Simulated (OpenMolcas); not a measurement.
# Au³⁺ among point charges: CASSCF and CASPT2 levels and susceptibility

Aim: the splitting of the states of Au³⁺ in the field of 8 point charges, its lowest levels with spin-orbit coupling and its magnetic susceptibility.

Program: OpenMolcas 26.06. Level of theory: state-averaged CASSCF and CASPT2, spin-orbit coupling by RASSI with atomic mean-field integrals. These are calculated values, not measurements, unless marked.

**1. The system**

* Species: Au³⁺ (gold, Z = 79, 76 electrons)
* Basis: ANO-RCC-VDZP [7s6p4d2f], 59 functions
* Scalar Hamiltonian: DKH2, point nucleus
* Inactive shells: 1s 2s 2p 3s 3p 3d 4s 4p 4d 4f 5s 5p
* Active space: 8 electrons in 5 orbitals (5d)
* Some configurations of this space: 5d⁸
* Orbitals: optimised for each spin and parity, averaged over all roots

Outer shells as boxes (Hund's rule):

5d8
```
5d [↑↓][↑↓][↑↓][↑ ][↑ ]
```

The ion sits among 8 point charges of -1 e arranged as a cube (Oh), 1.98 Å from the ion.

Each step is its own input file, run in one work folder so that later steps find the files of earlier ones. Labels, J, g values, rates, χT and fits are worked out afterwards by a script from the matrices that RASSI stores. The input lists half of the charges; inversion (Group=XYZ) makes the rest.

**2. Basis and integrals**

a.inp reads:

```
&GATEWAY
Coord
1

Au 0.0 0.0 0.0
Basis=ANO-RCC-VDZP
Group=XYZ
NoMove
AngMom=0.0 0.0 0.0
AMFI
XField
4 Angstrom 0
1.143154 1.143154 1.143154 -1.000000
1.143154 1.143154 -1.143154 -1.000000
1.143154 -1.143154 1.143154 -1.000000
1.143154 -1.143154 -1.143154 -1.000000
&SEWARD
```

Run with:

```sh
$ OMP_NUM_THREADS=1 MOLCAS_MEM=1689 MOLCAS_PROJECT=a pymolcas a.inp > a.log
```

The program printed:

```text
Basis set label: AU.ANO-RCC...7S6P4D2F.

      Electronic valence basis set:
      ------------------
      Associated Effective Charge  79.000000 au
      Associated Actual Charge     79.000000 au
      Nuclear Model: Point charge

      Shell  nPrim  nBasis  Cartesian Spherical Contaminant
         s      24       7        X
         p      21       6        X
         d      15       4                 X
         f      11       2                 X
                  Relativistic Douglas-Kroll-Hess integrals:
                    - DKH order of Hamiltonian: 2
                    - DKH order of Properties : 0
                  Atomic mean-field integrals
```

**3. Reference wave functions, triplets of even parity, 10 roots**

a.inp reads:

```
&RASSCF
FileOrb=start.orb
Symmetry=1
Spin=3
nActEl=8 0 0
Inactive=15 19
Ras2=5 0
CIRoot=10 10 1
SDav=10
CIMx=300
Iter=120 100
PrWF=0.3
OrbListing=Nothing
MaxOrb=0
>>> COPY $Project.JobIph JOB001
```

Run with:

```sh
$ OMP_NUM_THREADS=1 MOLCAS_MEM=1689 MOLCAS_PROJECT=a pymolcas a.inp > a.log
```

start.orb holds the contracted functions of the basis, ordered by shell, or the orbitals of the step before.

The program printed, shortened:

```text
[...]
      Number of active orbitals                  5
[...]
      Spin quantum number                      1.0
[...]
      Active orbitals                            5   0
[...]
      Number of CSFs                            10
      Number of root(s) required                10
[...]
      Convergence after  8 iterations
[...]
      Natural orbitals and occupation numbers for root  1
      sym 1:   1.028404   1.028404   1.971596   1.971596   2.000000
      Natural orbitals and occupation numbers for root  2
      sym 1:   1.004205   2.000000   1.995795   1.004205   1.995795
      Natural orbitals and occupation numbers for root  3
      sym 1:   1.974675   1.025325   1.974675   1.025325   2.000000
::    RASSCF root number  1 Total energy: -18997.92662681
::    RASSCF root number  2 Total energy: -18997.92662681
::    RASSCF root number  3 Total energy: -18997.92662681
[...]
::    RASSCF root number  7 Total energy: -18997.88661674
::    RASSCF root number  8 Total energy: -18997.84869039
::    RASSCF root number  9 Total energy: -18997.84869039
::    RASSCF root number 10 Total energy: -18997.84869039
```

**4. Reference wave functions, singlets of even parity, 15 roots**

a.inp reads:

```
&RASSCF
FileOrb=start.orb
Symmetry=1
Spin=1
nActEl=8 0 0
Inactive=15 19
Ras2=5 0
CIRoot=15 15 1
SDav=15
CIMx=300
Iter=120 100
PrWF=0.3
OrbListing=Nothing
MaxOrb=0
>>> COPY $Project.JobIph JOB002
```

The program printed, shortened:

```text
[...]
      Number of active orbitals                  5
[...]
      Spin quantum number                      0.0
[...]
      Active orbitals                            5   0
[...]
      Number of CSFs                            15
      Number of root(s) required                15
[...]
      Convergence after  7 iterations
[...]
      Natural orbitals and occupation numbers for root  1
      sym 1:   1.092037   1.334354   1.996184   1.877919   1.699507
      Natural orbitals and occupation numbers for root  2
      sym 1:   1.775996   1.219204   1.747393   1.257462   1.999945
      Natural orbitals and occupation numbers for root  3
      sym 1:   1.165199   1.999614   1.764296   1.247159   1.823732
::    RASSCF root number  1 Total energy: -18997.86548921
::    RASSCF root number  2 Total energy: -18997.86548921
::    RASSCF root number  3 Total energy: -18997.86548921
[...]
::    RASSCF root number 12 Total energy: -18997.82260985
::    RASSCF root number 13 Total energy: -18997.81488473
::    RASSCF root number 14 Total energy: -18997.81488473
::    RASSCF root number 15 Total energy: -18997.69717214
```

**5. State interaction with spin-orbit coupling**

a.inp reads:

```
&RASSI
NrOfJobIphs=2 10 15
1 2 3 4 5 6 7 8 9 10
1 2 3 4 5 6 7 8 9 10 11 12 13 14 15
IphNames
JOB001
JOB002
EJob
SpinOrbit
DIPRint=1.0
SOCoupling=1000.0
Subsets=2
Property=9
'ANGMOM' 1 'ANGMOM' 2 'ANGMOM' 3 'MLTPL  1' 1 'MLTPL  1' 2 'MLTPL  1' 3
'AMFI' 1 'AMFI' 2 'AMFI' 3
SOProperty=3
'ANGMOM' 1 'ANGMOM' 2 'ANGMOM' 3
```

The program printed:

```text
SPIN-FREE ENERGIES:
  (Shifted by EMIN (a.u.) =     -18997.9266268138)

 SF State       Relative EMIN(au)   Rel lowest level(eV)    D:o, cm**(-1)      L_eff

     1             0.0000000000        0.0000000000              0.0000         3.0
     2             0.0000000000        0.0000000000              0.0000         3.0
     3             0.0000000000        0.0000000000              0.0000         3.0
     4             0.0182330202        0.4961457546           4001.6854         3.0
     5             0.0182330202        0.4961457546           4001.6854         3.0
     6             0.0182330202        0.4961457546           4001.6854         3.0
     7             0.0400100747        1.0887295964           8781.1964         3.0
    11             0.0611376041        1.6636389596          13418.1531         2.3
    12             0.0611376041        1.6636389596          13418.1531         2.3
    13             0.0611376041        1.6636389596          13418.1531         2.3
    14             0.0647127092        1.7609225243          14202.7980         2.6
    15             0.0647127092        1.7609225243          14202.7980         2.6
    10             0.0779364285        2.1207582585          17105.0689         1.0
     8             0.0779364285        2.1207582585          17105.0689         1.0
     9             0.0779364285        2.1207582585          17105.0689         1.0
    16             0.0945630252        2.5731910037          20754.1851         3.8
    17             0.0945630252        2.5731910037          20754.1851         3.8
    18             0.0945630252        2.5731910037          20754.1851         3.8
    19             0.1027386931        2.7956622603          22548.5368         4.0
    20             0.1027386931        2.7956622603          22548.5368         4.0
    21             0.1027386931        2.7956622603          22548.5368         4.0
    22             0.1040169594        2.8304456580          22829.0838         3.9
    23             0.1117420838        3.0406570014          24524.5526         3.6
    24             0.1117420838        3.0406570014          24524.5526         3.6
    25             0.2294546774        6.2437798528          50359.4807         0.3
     Dipole printing threshold changed to   1.00000000E+00
Eigenvalues of complex Hamiltonian:
   -----------------------------------
  (Shifted by EMIN (a.u.) =     -18997.9266268138)

 SO State       Relative EMIN(au)   Rel lowest level(eV)    D:o, cm**(-1)     J-value

     1            -0.0452677832        0.0000000000              0.0000         3.2
     2            -0.0395785599        0.1548116528           1248.6402         1.8
     3            -0.0395785599        0.1548116527           1248.6402         3.6
     4            -0.0395785599        0.1548116526           1248.6402         3.7
     5            -0.0349990399        0.2794267389           2253.7286         3.4
     6            -0.0349990399        0.2794267391           2253.7286         2.8
     7            -0.0231571566        0.6016608009           4852.7216         3.0
     8            -0.0231571566        0.6016608008           4852.7216         3.5
     9            -0.0231571566        0.6016608010           4852.7216         3.0
    10             0.0023969822        1.2970243421          10461.2068         1.9
    11             0.0023969822        1.2970243422          10461.2068         1.9
    12             0.0023969822        1.2970243423          10461.2068         1.3
    13             0.0144928146        1.6261687099          13115.9352         1.9
    14             0.0144928146        1.6261687102          13115.9352         1.4
    15             0.0256737042        1.9304162157          15569.8568         2.1
    16             0.0256737042        1.9304162156          15569.8568         3.0
    17             0.0256737043        1.9304162158          15569.8568         2.0
    18             0.0319288204        2.1006265978          16942.6961         2.4
    19             0.0330832272        2.1320396069          17196.0591         2.3
    20             0.0330832272        2.1320396069          17196.0591         2.3
    21             0.0330832272        2.1320396068          17196.0591         2.3
    22             0.0561703993        2.7602735628          22263.1077         1.2
    23             0.0561703993        2.7602735627          22263.1077         1.9
    24             0.0728975188        3.2154416746          25934.2861         1.4
    25             0.0728975188        3.2154416741          25934.2861         1.8
    26             0.0728975188        3.2154416745          25934.2861         1.5
    27             0.0749695932        3.2718256898          26389.0539         0.4
    28             0.0910387320        3.7090892341          29915.8222         0.7
    29             0.0910387320        3.7090892340          29915.8222         0.7
    30             0.0910387320        3.7090892340          29915.8222         1.0
    31             0.0958601743        3.8402873614          30974.0064         2.9
    32             0.0958601743        3.8402873609          30974.0064         3.3
    33             0.0958601743        3.8402873610          30974.0064         3.1
    34             0.1000281176        3.9537028758          31888.7643         2.8
    35             0.1000281176        3.9537028754          31888.7643         3.0
    36             0.1080784651        4.1727639929          33655.6113         3.2
    37             0.1080784651        4.1727639929          33655.6113         2.4
    38             0.1080784651        4.1727639929          33655.6113         3.7
    39             0.1108442998        4.2480261873          34262.6419         3.1
    40             0.1244952070        4.6194862954          37258.6697         1.9
    41             0.1244952070        4.6194862956          37258.6697         1.8
Weights of the five most important spin-orbit-free states for each spin-orbit state.

 SO State  Total energy (au)           Spin-free states, spin, and weights
 -------------------------------------------------------------------------------------------------------
    1        -0.045268       1 1.0  0.3218    2 1.0  0.3218    3 1.0  0.3218   22 0.0  0.0334    9 1.0  0.0004
    2        -0.039579       3 1.0  0.2949    1 1.0  0.2647    2 1.0  0.1621    4 1.0  0.0966    6 1.0  0.0782
    3        -0.039579       3 1.0  0.3567    2 1.0  0.2274    1 1.0  0.1377    5 1.0  0.1211    6 1.0  0.0920
    4        -0.039579       2 1.0  0.3323    1 1.0  0.3193    4 1.0  0.1165    6 1.0  0.0726    3 1.0  0.0701
    5        -0.034999       3 1.0  0.2159    6 1.0  0.1989    4 1.0  0.1656    2 1.0  0.1509    5 1.0  0.1351
    6        -0.034999       1 1.0  0.2166    5 1.0  0.1980    4 1.0  0.1675    2 1.0  0.1495    6 1.0  0.1342
    7        -0.023157       5 1.0  0.2425    6 1.0  0.2413    7 1.0  0.2325    3 1.0  0.1033    2 1.0  0.0590
    8        -0.023157       7 1.0  0.2325    4 1.0  0.2274    5 1.0  0.1497    6 1.0  0.1357    3 1.0  0.0855
    9        -0.023157       4 1.0  0.2564    7 1.0  0.2325    6 1.0  0.1358    5 1.0  0.1206    1 1.0  0.0991
   10         0.002397      13 0.0  0.3668    1 1.0  0.1321    3 1.0  0.1215   10 1.0  0.0828    2 1.0  0.0646
   11         0.002397      11 0.0  0.3758    2 1.0  0.1606    1 1.0  0.1199   10 1.0  0.0771    8 1.0  0.0598
   12         0.002397      12 0.0  0.3455    3 1.0  0.1589    2 1.0  0.0931    8 1.0  0.0822    9 1.0  0.0777
```

Time for these steps: 4.7 s (1 thread of Arm Neoverse V2, shared host).

Spin-free states, with their symmetry labels:

| state | degeneracy | E (cm-1) | free-ion L (%) |
| --- | --- | --- | --- |
| 3T1 | 3 | 0 | F (99) |
| 3T2 | 3 | 4002 | F (100) |
| 3A2 | 1 | 8781 | F (100) |
| 1T2 | 3 | 13418 | D (90) |
| 1E | 2 | 14203 | D (75) |
| 3T1 | 3 | 17105 | P (99) |
| 1T2 | 3 | 20754 | G (90) |
| 1T1 | 3 | 22549 | G (100) |
| 1A1 | 1 | 22829 | G (98) |
| 1E | 2 | 24525 | G (75) |
| 1A1 | 1 | 50359 | S (98) |

With spin-orbit coupling:

```csv
E (cm-1),Degeneracy,Label,2S+1
0.0,1,A1,3
1249,3,T1,3
2254,2,E,3
4853,3,T2,3
10461,3,T2,3
13116,2,E,3
15570,3,T1,3
16943,1,A2,3
17196,3,T2,3
22263,2,E,3
25934,3,T2,3
26389,1,A1,3
29916,3,T1,3
30974,3,T2,1
31889,2,E,1
33656,3,T1,1
34263,1,A1,1
37259,3,T2,1
39988,2,E,1
66377,1,A1,1
```

Powder χT (cm³ K/mol): 0.01 at 2 K, 0.02 at 5 K, 0.04 at 10 K, 0.09 at 20 K, 0.22 at 50 K, 0.44 at 100 K, 0.65 at 150 K, 0.87 at 200 K, 1.09 at 250 K, 1.30 at 300 K.

A ligand-field fit to the states below 45000 cm-1 gives 10Dq = -4628 cm-1, B = 920 cm-1 and C = 3781 cm-1 (C/B = 4.11), with a deviation of 64 cm-1.

Orbitals of the lowest block (energies include the constant potential of the surroundings):

| shell | space | energy (hartree) | mean occupation | ⟨r²⟩ (bohr²) |
| --- | --- | --- | --- | --- |
| 1s | inactive | -2975.1471 | 2.000 | 0.000362 |
| 2s | inactive | -530.2652 | 2.000 | 0.00591 |
| 2p | inactive | -460.7788 | 6.000 | 0.00497 |
| 3s | inactive | -127.0709 | 2.000 | 0.0385 |
| 3p | inactive | -106.4409 | 6.000 | 0.0394 |
| 3d | inactive | -83.2264 | 10.000 | 0.0330 |
| 4s | inactive | -28.3020 | 2.000 | 0.187 |
| 4p | inactive | -21.3799 | 6.000 | 0.212 |
| 4d | inactive | -12.6664 | 10.000 | 0.242 |
| 4f | inactive | -3.0065 | 14.000 | 0.296 |
| 5s | inactive | -3.8847 | 2.000 | 0.991 |
| 5p | inactive | -1.9336 | 6.000 | 1.29 |
| 5d | RAS2 |  | 8.000 | 2.44 |

**6. CASPT2: IPEA 0.25, imaginary shift 0.1 (closed shells correlated: 5s 5p)**

a.inp reads:

```
>>> COPY JOB001 $Project.JobIph
&CASPT2
Multistate=10 1 2 3 4 5 6 7 8 9 10
NoMult
Frozen=14 16
IPEA=0.25
Imaginary=0.1
MaxIter=60
WThr=0.0 0.3 0.05
PrWF=0.5
NoMix
>>> COPY JOB002 $Project.JobIph
&CASPT2
Multistate=15 1 2 3 4 5 6 7 8 9 10 11 12 13 14 15
NoMult
Frozen=14 16
IPEA=0.25
Imaginary=0.1
MaxIter=60
WThr=0.0 0.3 0.05
PrWF=0.5
NoMix
```

The program printed, shortened:

```text
[...]
      Active orbitals                            5   0
[...]
      E2 (Variational):          -0.2508340089
      Total energy:          -18998.1774608227
[...]
::    CASPT2 Root  1     Total energy: -18998.17746082
::    CASPT2 Root  2     Total energy: -18998.17722079
[...]
::    CASPT2 Root 12     Total energy: -18998.08209935
::    CASPT2 Root 13     Total energy: -18998.07106140
::    CASPT2 Root 14     Total energy: -18998.07109808
::    CASPT2 Root 15     Total energy: -18997.97242058
```

This run: 1.9 s of run time, 1 thread of Arm Neoverse V2, shared host.

SS-CASPT2: lowest energy less the reference's lowest, -0.2508 hartree; reference weights 0.942 to 0.949.

States without spin-orbit coupling:

| state | degeneracy | E (cm-1) | free-ion L (%) |
| --- | --- | --- | --- |
| 3T1 | 3 | 0 | F (99) |
| 3T2 | 3 | 4014 | F (100) |
| 3A2 | 1 | 9484 | F (100) |
| 1T2 | 3 | 11184 | D (90) |
| 1E | 2 | 12279 | D (75) |
| 3T1 | 3 | 15416 | P (99) |
| 1T2 | 3 | 18982 | G (90) |
| 1A1 | 1 | 20913 | G (98) |
| 1T1 | 3 | 21194 | G (100) |
| 1E | 2 | 23332 | G (75) |
| 1A1 | 1 | 44985 | S (98) |

With spin-orbit coupling:

```json
{"E (cm-1)": "0", "Degeneracy": "1", "Label": "A1", "2S+1": "3"}
{"E (cm-1)": "1270", "Degeneracy": "3", "Label": "T1", "2S+1": "3"}
{"E (cm-1)": "2240", "Degeneracy": "2", "Label": "E", "2S+1": "3"}
{"E (cm-1)": "4990", "Degeneracy": "3", "Label": "T2", "2S+1": "3"}
{"E (cm-1)": "9230", "Degeneracy": "3", "Label": "T2", "2S+1": "3"}
{"E (cm-1)": "11810", "Degeneracy": "2", "Label": "E", "2S+1": "3"}
{"E (cm-1)": "15640", "Degeneracy": "3", "Label": "T1", "2S+1": "3"}
{"E (cm-1)": "17020", "Degeneracy": "1", "Label": "A2", "2S+1": "3"}
{"E (cm-1)": "17230", "Degeneracy": "3", "Label": "T2", "2S+1": "3"}
{"E (cm-1)": "21600", "Degeneracy": "2", "Label": "E", "2S+1": "3"}
{"E (cm-1)": "24190", "Degeneracy": "1", "Label": "A1", "2S+1": "3"}
{"E (cm-1)": "25120", "Degeneracy": "3", "Label": "T2", "2S+1": "3"}
{"E (cm-1)": "28300", "Degeneracy": "3", "Label": "T1", "2S+1": "3"}
{"E (cm-1)": "29360", "Degeneracy": "3", "Label": "T2", "2S+1": "1"}
{"E (cm-1)": "30530", "Degeneracy": "2", "Label": "E", "2S+1": "1"}
{"E (cm-1)": "32420", "Degeneracy": "3", "Label": "T1", "2S+1": "1"}
{"E (cm-1)": "32450", "Degeneracy": "1", "Label": "A1", "2S+1": "1"}
{"E (cm-1)": "36180", "Degeneracy": "3", "Label": "T2", "2S+1": "3"}
{"E (cm-1)": "38880", "Degeneracy": "2", "Label": "E", "2S+1": "1"}
{"E (cm-1)": "61690", "Degeneracy": "1", "Label": "A1", "2S+1": "1"}
```

Powder χT (cm³ K/mol): 0.01 at 2 K, 0.02 at 5 K, 0.04 at 10 K, 0.09 at 20 K, 0.21 at 50 K, 0.43 at 100 K, 0.64 at 150 K, 0.86 at 200 K, 1.07 at 250 K, 1.28 at 300 K.

A ligand-field fit to the states below 45000 cm-1 gives 10Dq = -5230 cm-1, B = 817 cm-1 and C = 3304 cm-1 (C/B = 4.04), with a deviation of 310 cm-1.

**7. The methods side by side**

A. CASSCF
B. SS-CASPT2, IPEA 0.25, imaginary shift 0.1 (closed shells correlated: 5s 5p)

| method | ground state | first state of that spin (cm-1) | first gap with spin-orbit (cm-1) | χT at 300 K |
| --- | --- | --- | --- | --- |
| A | 3T1 | 3T2 4002 | 1248.6 | 1.30 |
| B | 3T1 | 3T2 4014 | 1270.7 | 1.28 |

**8. Outcome**

| quantity | value |
| --- | --- |
| method | SS-CASPT2, IPEA 0.25, imaginary shift 0.1 (closed shells correlated: 5s 5p) |
| spin-free ground state | 3T1, 3-fold in its orbital part |
| first state of the same spin within the active space | 3T2 at 4010 cm⁻¹ |
| lowest level | 1-fold A1 |
| next level | 1270.7 cm⁻¹ |
| χT at 300 K | 1.28 cm³ K/mol |
| effective moment at 300 K | 3.20 μB |

Cost by method:

| method | time of its own steps | time with the reference |
| --- | --- | --- |
| A. CASSCF | 4.7 s | 4.7 s |
| B. SS-CASPT2, IPEA 0.25, imaginary shift 0.1, +5s 5p | 1.9 s | 6.5 s |

Times are of one thread on a shared host.

A ligand-field fit to the states below 45000 cm-1 gives 10Dq = -5230 cm-1, B = 817 cm-1 and C = 3304 cm-1 (C/B = 4.04), with a deviation of 310 cm-1. CASPT2 does not keep the components of a term degenerate, and the means are used. The field of point charges can differ much from that of real complexes. Point charges carry no covalency, so the field is a model and not that of real ligands.
